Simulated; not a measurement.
# C4H11AlN2: one molecule under many settings, part 2 of 2

Gaussian basis; the settings change from run to run. The steps go on from the part before.

### Step 9. wB97X-V/def2-SVPD

Options: atoms shaken by 0.03 Å, finite nuclei, high accuracy, the search for lower states set to off.

Contents of in.yaml:

```yaml
crystal:
  periodic: [false, false, false]
  atoms:
    - {symbol: C, position_ang: [1.364781, 0.194087, 1.098400]}
    - {symbol: C, position_ang: [0.121332, 0.024256, 0.164062]}
    - {symbol: N, position_ang: [0.273441, -0.714609, -0.990036]}
    - {symbol: C, position_ang: [1.455586, -1.267244, -1.513664]}
    - {symbol: Al, position_ang: [-1.599654, -0.215701, -1.386959]}
    - {symbol: N, position_ang: [-0.996842, 0.516193, 0.367461]}
    - {symbol: C, position_ang: [-1.368949, 1.324281, 1.497896]}
    - {symbol: H, position_ang: [1.969370, -0.692393, 1.023504]}
    - {symbol: H, position_ang: [0.991839, 0.326781, 2.134609]}
    - {symbol: H, position_ang: [1.865364, 1.121114, 0.826917]}
    - {symbol: H, position_ang: [1.755849, -2.142694, -0.800513]}
    - {symbol: H, position_ang: [1.181067, -1.730196, -2.453842]}
    - {symbol: H, position_ang: [2.262327, -0.608289, -1.557365]}
    - {symbol: H, position_ang: [-1.885034, 0.911799, -2.529018]}
    - {symbol: H, position_ang: [-2.643027, -1.522771, -1.215176]}
    - {symbol: H, position_ang: [-2.432907, 1.621034, 1.342915]}
    - {symbol: H, position_ang: [-0.815000, 2.202931, 1.618660]}
    - {symbol: H, position_ang: [-1.357182, 0.717287, 2.343236]}
basis:
  gaussian: {orbitals: def2-SVPD, nuclear_model: gaussian}
hamiltonian: {xc: {name: wB97X-V}}
accuracy: high
scf: {lower_state_search: off}
```

On the command line:

```sh
dft run in.yaml --threads 2 --pin off --events-out ev --progress --plain --max-ram 32768MiB --backend cpu
```

The program printed, cut to the lines that bear on the results:

```text
Functional definition: wB97X-V
  name "wB97X-V"
  cite "Mardirossian & Head-Gordon, Phys. Chem. Chem. Phys. 16, 9904 (2014) doi:10.1039/C3CP54374A"
  cite "Becke, J. Chem. Phys. 107, 8554 (1997) doi:10.1063/1.475007"
  cite "Vydrov & Van Voorhis, J. Chem. Phys. 133, 244103 (2010) doi:10.1063/1.3521275"
[...]
      + integral(e_c_pw_opposite_spin*poly(b97_u_opposite, cos0, cos1)) + vv10(b, c)
[...]
4797 factors; integrals over basis functions are off by at most 3.8e-9 eV
799 factors; integrals over basis functions are off by at most 2.0e-9 eV
[...]
mean field -13894.72201389 eV, -510.6216158295 hartree, gradient 2.0e-8 eV, S^2 0.000000; 0 other end points of the search recorded, 0 dependent functions left out
reference -13894.72201359 eV, -510.6216158185 hartree; 31, 31 occupied and 201, 201 virtual orbitals, 4797 factors
Total energy: -13894.72201359 eV, -510.6216158185 hartree
Checks for a lower state left out: stability, starts, cluster_reference, orbital_swaps, neighbouring_geometries, increment
```

Run time: 56 s. Hardware: 2 threads of AMD EPYC 7R13, shared host; peak memory 2.2 GiB.

### Step 10. rPW86-PBE/cc-pVTZ-DK

Set apart from the defaults: atoms shaken by 0.15 Å.

Contents of in.yaml:

```yaml
crystal:
  periodic: [false, false, false]
  atoms:
    - {symbol: C, position_ang: [1.477127, 0.072411, 0.996629]}
    - {symbol: C, position_ang: [0.187333, -0.066727, 0.391606]}
    - {symbol: N, position_ang: [0.265885, -0.541829, -1.078129]}
    - {symbol: C, position_ang: [1.010263, -1.298609, -1.219781]}
    - {symbol: Al, position_ang: [-1.730312, -0.162343, -1.248084]}
    - {symbol: N, position_ang: [-1.243237, 0.507217, 0.416799]}
    - {symbol: C, position_ang: [-1.337142, 1.583953, 1.375004]}
    - {symbol: H, position_ang: [1.936321, -0.545683, 1.278230]}
    - {symbol: H, position_ang: [0.968361, 0.207361, 2.283061]}
    - {symbol: H, position_ang: [1.908345, 1.152303, 0.773160]}
    - {symbol: H, position_ang: [1.552321, -2.254711, -1.076306]}
    - {symbol: H, position_ang: [1.154961, -1.691874, -2.509274]}
    - {symbol: H, position_ang: [2.371804, -0.728386, -1.431617]}
    - {symbol: H, position_ang: [-1.981350, 0.945661, -2.617413]}
    - {symbol: H, position_ang: [-2.617674, -1.375652, -1.294063]}
    - {symbol: H, position_ang: [-2.153315, 1.839215, 1.497894]}
    - {symbol: H, position_ang: [-0.680168, 2.196839, 1.758584]}
    - {symbol: H, position_ang: [-1.257695, 0.749174, 2.438716]}
basis:
  gaussian: {orbitals: cc-pVTZ-DK}
hamiltonian: {xc: {name: rPW86-PBE}}
output: {forces: true}
```

On the command line:

```sh
dft run in.yaml --threads 2 --pin off --events-out ev --progress --plain --max-ram 32768MiB --backend cuda --devices 0, --max-vram 18GiB
```

The program printed, cut to the lines that bear on the results:

```text
Functional definition: rPW86-PBE
  name "rPW86-PBE"
  cite "Murray, Lee & Langreth, J. Chem. Theory Comput. 5, 2754 (2009) doi:10.1021/ct900365q"
  cite "Perdew, Burke & Ernzerhof, Phys. Rev. Lett. 77, 3865 (1996) doi:10.1103/PhysRevLett.77.3865"
  parent pbe
[...]
1946 factors; their error is unknown
[...]
mean field -13932.11653161 eV, -511.9958390087 hartree, gradient 6.5e-5 eV, S^2 0.000000; 0 other end points of the search recorded, 0 dependent functions left out
[...]
reference -13932.11668590 eV, -511.9958446791 hartree; 31, 31 occupied and 337, 337 virtual orbitals, 1946 factors
Total energy: -13932.11668590 eV, -511.9958446791 hartree
Relativity: scalar
Atom 0 at     1.477127     0.072411     0.996629 Å, force   -13.363760    18.849079    -0.724588 eV/Å
Atom 1 at     0.187333    -0.066727     0.391606 Å, force    -4.911381     0.737987    -5.949947 eV/Å
[...]
Atom 8 at     0.968361     0.207361     2.283061 Å, force     1.244468     0.398749    -2.730619 eV/Å
Atom 9 at     1.908345     1.152303     0.773160 Å, force    -0.296828    -2.266305     0.398061 eV/Å
Atom 10 at     1.552321    -2.254711    -1.076306 Å, force    -1.425764     0.076373     2.168144 eV/Å
Atom 11 at     1.154961    -1.691874    -2.509274 Å, force    -0.757626     0.972892     1.801513 eV/Å
Atom 12 at     2.371804    -0.728386    -1.431617 Å, force    -1.214453    -0.323493     0.570699 eV/Å
Atom 13 at    -1.981350     0.945661    -2.617413 Å, force     0.229567    -0.768156     1.325017 eV/Å
Atom 14 at    -2.617674    -1.375652    -1.294063 Å, force    -0.659220    -1.095951     0.179309 eV/Å
Atom 15 at    -2.153315     1.839215     1.497894 Å, force   -14.150135     4.799378     1.522274 eV/Å
Atom 16 at    -0.680168     2.196839     1.758584 Å, force     4.322048     3.451419     0.316309 eV/Å
Atom 17 at    -1.257695     0.749174     2.438716 Å, force    -0.417048     2.312347    -1.527649 eV/Å
Dipole moment:     0.317157     0.173425     0.928151 e Å
```

Run time: 23 s. Hardware: 1 × H100 (card shared with other runs) with 2 threads of AMD EPYC 7R13, shared host; peak host memory 0.96 GiB.

Largest force 35.081 eV/Å, dipole 4.78 D.

### Step 11. The runs in one table

```csv
level,charge,multiplicity,geometry,functions,energy (eV),time
SVWN5/aug-cc-pVDZ,-1,2,relaxed,264,-13812.437,27 s
BLYP/aug-cc-pVTZ,0,3,relaxed,579,-13901.918,68 s
CAM-B3LYP/pcseg-2,0,3,relaxed,368,-13901.117,12 s
RPBE/x2c-TZVPPall,0,1,shaken,382,-13923.009,8 s
RPBE/aug-cc-pVTZ,1,2,relaxed,579,-13901.976,16 s
PBE-QIDH/x2c-TZVPPall,0,1,relaxed,382,-13908.367,10 s
wPBEh/ANO-RCC-VTZP,0,1,shaken,368,-13912.850,15 s
wB97X-V/def2-SVPD,0,1,shaken,232,-13894.722,56 s
rPW86-PBE/cc-pVTZ-DK,0,1,shaken,368,-13932.117,23 s
```

### Step 12. What came out

This closing draws on all 2 parts.

| quantity | value |
| --- | --- |
| runs | 9 |
| quickest | RPBE/x2c-TZVPPall, 8 s |
| slowest | BLYP/aug-cc-pVTZ, 68 s |

The runs differ in state or geometry as well as level, so their energies can't be set against each other. BLYP/aug-cc-pVTZ took 8 times as long as RPBE/x2c-TZVPPall. The jobs differ in tasks and options as well as level. At the PBE0-D4/def2-TZVP geometry and in the same state, runs without warnings or point charges leave forces up to 0.21 eV/Å (PBE-QIDH/x2c-TZVPPall), against 35.1 eV/Å where the atoms were moved.
